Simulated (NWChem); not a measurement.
# IF (iodine monofluoride): a chain of runs

Aim: a structure relaxation (HF/cc-pVTZ/cc-pVTZ-PP), then vibrational wavenumbers (HF/cc-pVTZ/cc-pVTZ-PP), then energy and one-electron properties of IF (iodine monofluoride). 

Program for the calculation: NWChem 7.3.0.

**Measured values to compare with.**

From Huber and Herzberg, Constants of Diatomic Molecules, for the gas: harmonic wavenumber 610.24 cm⁻¹.

The results are compared with them further down.

## Step 1: The system as given

The species is IF (2 atoms), meant as a singlet with charge 0. SMILES: `FI`. The bond length is the measured one. The run starts from this shape.

Bond lengths: F1–I2 1.910 Å.

## Step 2: A geometry optimisation at HF/cc-pVTZ/cc-pVTZ-PP (core potential, trust 0.2) (run 1)

Input file fi.nw:

```
START fi
TITLE "FI optimise"
memory stack 880 mb heap 220 mb global 1100 mb

GEOMETRY noautoz
 F     0.000000    0.000000    0.000000
 I     0.000000    0.000000    1.909759
END

BASIS spherical bse
 * library cc-pVTZ except I
 I library cc-pVTZ-PP
END

ECP bse
 I library cc-pVTZ-PP
END

SCF
 noprint "final vectors analysis"
END

DRIVER
 maxiter 30
 trust 0.2
END

TASK scf optimize
```

Started as:

```sh
$ nwchem fi.nw > fi.out
```

What it wrote:

```text
[...]
 Group name             C4v
[...]
 **** WARNING Zero Coefficient **** on atom "               I"
 angular momentum value:-1  standard basis set name: "cc-pVTZ-PP"
 input line that generated warning:
  2786: 2       1.00000000             0.00000000
[...]
  functions       =    69
[...]
  wavefunction    = RHF
[...]
         Total SCF energy =   -394.092955528726
[...]
@    0    -394.09295553  0.0D+00  0.01491  0.00861  0.00000  0.00000     52.2
[...]
         Total SCF energy =   -394.093345874078
[...]
         Total SCF energy =   -394.093358059427
[...]
@    1    -394.09335806 -4.0D-04  0.00058  0.00033  0.01576  0.02730    109.5
[...]
         Total SCF energy =   -394.093358574993
[...]
         Total SCF energy =   -394.093358582458
      One-electron energy =   -778.966534555839
      Two-electron energy =    321.602262770884
 Nuclear repulsion energy =     63.270913202497
        Time for solution =     11.9s
[...]
                         RHF ENERGY GRADIENTS
    atom               coordinates                        gradient
                 x          y          z           x          y          z
   1 F       0.000000   0.000000  -3.058653    0.000000   0.000000   0.000029
   2 I       0.000000   0.000000   0.497483    0.000000   0.000000  -0.000029
[...]
@    2    -394.09335858 -5.2D-07  0.00003  0.00002  0.00052  0.00090    149.1
[...]
      Optimization converged
[...]
@    2    -394.09335858 -5.2D-07  0.00003  0.00002  0.00052  0.00090    149.1
[...]
```

Wall time 2.5 min (1 thread of Intel Xeon Platinum 8259CL at 2.50GHz (Skylake/Cascade Lake), shared host); peak memory 0.12 GiB.

The path in brief:

```
step  energy from the first frame kept (eV)
   0                                 0.0000
   1                                -0.0110
   2                                -0.0110
```

After the run. Bond lengths: F1–I2 1.882 Å.

## Step 3: Vibrational wavenumbers at HF/cc-pVTZ/cc-pVTZ-PP (core potential) (run 2)

Input file fi2.nw:

```
restart fi
title "iodine monofluoride"
memory 2200 mb

scf
 print low
end

freq
 temp 1 400
end

task scf freq
```

Started as:

```sh
$ nwchem fi2.nw > fi2.out
```

What it wrote:

```text
[...]
  functions       =    69
[...]
  wavefunction    = RHF
[...]
         Total SCF energy =   -394.093358731342
      One-electron energy =   -778.966537098274
      Two-electron energy =    321.602265164434
 Nuclear repulsion energy =     63.270913202497
        Time for solution =     15.3s
[...]
 Zero-Point correction to Energy  =    0.996 kcal/mol  (  0.001587 au)
 Thermal correction to Energy     =    3.159 kcal/mol  (  0.005034 au)
 Thermal correction to Enthalpy   =    3.953 kcal/mol  (  0.006300 au)
 Total Entropy                    =   58.533 cal/mol-K
   - Translational                =   42.285 cal/mol-K (mol. weight = 145.8988)
   - Rotational                   =   15.637 cal/mol-K (symmetry #  =        1)
   - Vibrational                  =    0.611 cal/mol-K
 Cv (constant volume heat capacity) =    6.172 cal/mol-K
   - Translational                  =    2.979 cal/mol-K
   - Rotational                     =    1.986 cal/mol-K
   - Vibrational                    =    1.207 cal/mol-K
[...]
 Normal Eigenvalue ||           Projected Infra Red Intensities
  Mode   [cm**-1]  || [atomic units] [(debye/angs)**2] [(KM/mol)] [arbitrary]
 ------ ---------- || -------------- ----------------- ---------- -----------
    1        0.000 ||    0.003094           0.071         3.016       2.368
    2        0.000 ||    0.003094           0.071         3.016       2.368
    3        0.000 ||    0.000463           0.011         0.452       0.355
    4        0.000 ||    0.000463           0.011         0.452       0.355
    5        0.000 ||    0.000000           0.000         0.000       0.000
    6      696.766 ||    0.071280           1.644        69.487      54.555
 ----------------------------------------------------------------------------
[...]
```

It took 2.1 min on 1 thread of Intel Xeon Platinum 8259CL at 2.50GHz (Skylake/Cascade Lake), shared host; peak memory 0.13 GiB.

## Step 4: The charge distribution at HF/cc-pVTZ/cc-pVTZ-PP (core potential) (run 3)

Input file fi.xyz:

```xyz
2

F      0.000000     0.000000    -1.618570
I      0.000000     0.000000     0.263257
```

Input file fi.nw:

```
start fi
memory total 2200 mb
charge 0
geometry units angstrom noautoz
  load fi.xyz
end
basis spherical bse
  * library cc-pVTZ except I
  I library cc-pVTZ-PP
end
ecp bse
  I library cc-pVTZ-PP
end
property
  dipole
  mulliken
  quadrupole
  moldenfile
  molden_norm janpa
end
task scf property
```

Started as:

```sh
$ nwchem fi.nw > fi.out
```

What it wrote:

```text
[...]
 Group name             C4v
[...]
 **** WARNING Zero Coefficient **** on atom "               I"
 angular momentum value:-1  standard basis set name: "cc-pVTZ-PP"
 input line that generated warning:
  2786: 2       1.00000000             0.00000000
[...]
  functions       =    69
[...]
  wavefunction    = RHF
[...]
         Total SCF energy =   -394.093358579869
      One-electron energy =   -778.966489402562
      Two-electron energy =    321.602234494321
 Nuclear repulsion energy =     63.270896328372
        Time for solution =     35.4s
[...]
   Dipole moment        2.1912594390 Debye(s)
             DMX        0.0000000000 DMXEFC        0.0000000000
             DMY       -0.0000000000 DMYEFC        0.0000000000
             DMZ        2.1912594390 DMZEFC        0.0000000000
   -EFC- dipole         0.0000000000 DEBYE(S)
   Total dipole         2.1912594390 DEBYE(S)
[...]
```

Run time: 38 s. Hardware: 1 thread of Intel Xeon Platinum 8259CL at 2.50GHz (Skylake/Cascade Lake), shared host; peak memory 0.11 GiB.

## Step 5: What came out

| quantity | value |
| --- | --- |
| run 1, HF/cc-pVTZ/cc-pVTZ-PP: total energy at the end | -394.09336 Eh |
| run 1, HF/cc-pVTZ/cc-pVTZ-PP: dipole moment | 2.19 D |
| run 1, HF/cc-pVTZ/cc-pVTZ-PP: bond length | 1.882 Å |
| run 2, HF/cc-pVTZ/cc-pVTZ-PP: harmonic wavenumber | 697 cm⁻¹ |
| run 2, HF/cc-pVTZ/cc-pVTZ-PP: zero-point energy | 4.2 kJ/mol |
| run 2, HF/cc-pVTZ/cc-pVTZ-PP: ideal-gas entropy at 400 K (symmetry number 1 as used) | 58.5 cal/(mol K) |
| run 3, HF/cc-pVTZ/cc-pVTZ-PP: HOMO energy | -10.87 eV |
| run 3, HF/cc-pVTZ/cc-pVTZ-PP: LUMO energy | 0.47 eV |
| run 3, HF/cc-pVTZ/cc-pVTZ-PP: HOMO–LUMO gap | 11.34 eV |

What this shows: The optimisation (run 1, HF/cc-pVTZ/cc-pVTZ-PP) took 3 steps and changed the energy by -0.011 eV. The one mode (run 2, HF/cc-pVTZ/cc-pVTZ-PP) is real, so the shape is a minimum at this level. At HF/cc-pVTZ/cc-pVTZ-PP: Experiment gives 610 cm⁻¹ for the harmonic wavenumber (Huber and Herzberg, Constants of Diatomic Molecules), so the computed value is 87 cm⁻¹ (14 %) too high.
